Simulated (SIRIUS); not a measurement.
# Si under changes of volume

One of the cells (21.259 Å³/atom); the others are scaled copies at fixed shape and fractional positions:

```
CELL_PARAMETERS angstrom
-3.32544 3.32544 1.92239
3.32544 -3.32544 1.92239
3.32544 3.32544 -1.92239
ATOMIC_POSITIONS crystal
Si 0.82120 0.17880 0.00000
Si 0.17880 0.82120 0.00000
Si 0.82120 0.82120 0.64240
Si 0.17880 0.17880 0.35760
```

This isn't the form of Si at room conditions, which is diamond.

```yaml
Program: SIRIUS 7.12.0
Functional: LDA
Potentials_or_basis: all-electron FP-LAPW
Cutoff: 182 eV
Basis: apw+lo standard
k_mesh: 8 × 8 × 8
Occupations: fermi-dirac, width 0.05 eV
Spin: no spin polarisation
```

```csv
volume (Å³/atom),energy over the lowest point (meV/atom),gap on the mesh (eV)
19.983,?,?
20.409,2.00,0.11
20.834,0.00,0.15
21.259,2.77,0.15
21.684,9.87,0.15
22.109,20.79,0.15
22.534,35.18,0.14
```

What does the run at 19.983 Å³/atom give?

Energy over the lowest point 9.30 meV/atom; gap on the mesh 0.04 eV.

Worked out: A Birch-Murnaghan fit of order 3 (a polynomial in V^(-2/3)) to the other rows has its minimum at 20.79 Å³/atom with B0 = V·E''(V) = 89 GPa and B' = 4.4 at fixed shape and positions, which overstates the stiffness. It gives 9.38 meV/atom at 19.983 Å³/atom, against the run's 9.30.

Energies are extrapolated to zero smearing.

A mesh can miss the band edges.

Run times: 7 timed runs behind this (LDA equation of state; inputs of 4 atoms) took 1.8 to 2.2 min of wall time each (median 2 min), on 2 threads of Arm Neoverse V2. The hosts were shared with other jobs, which can slow a run.
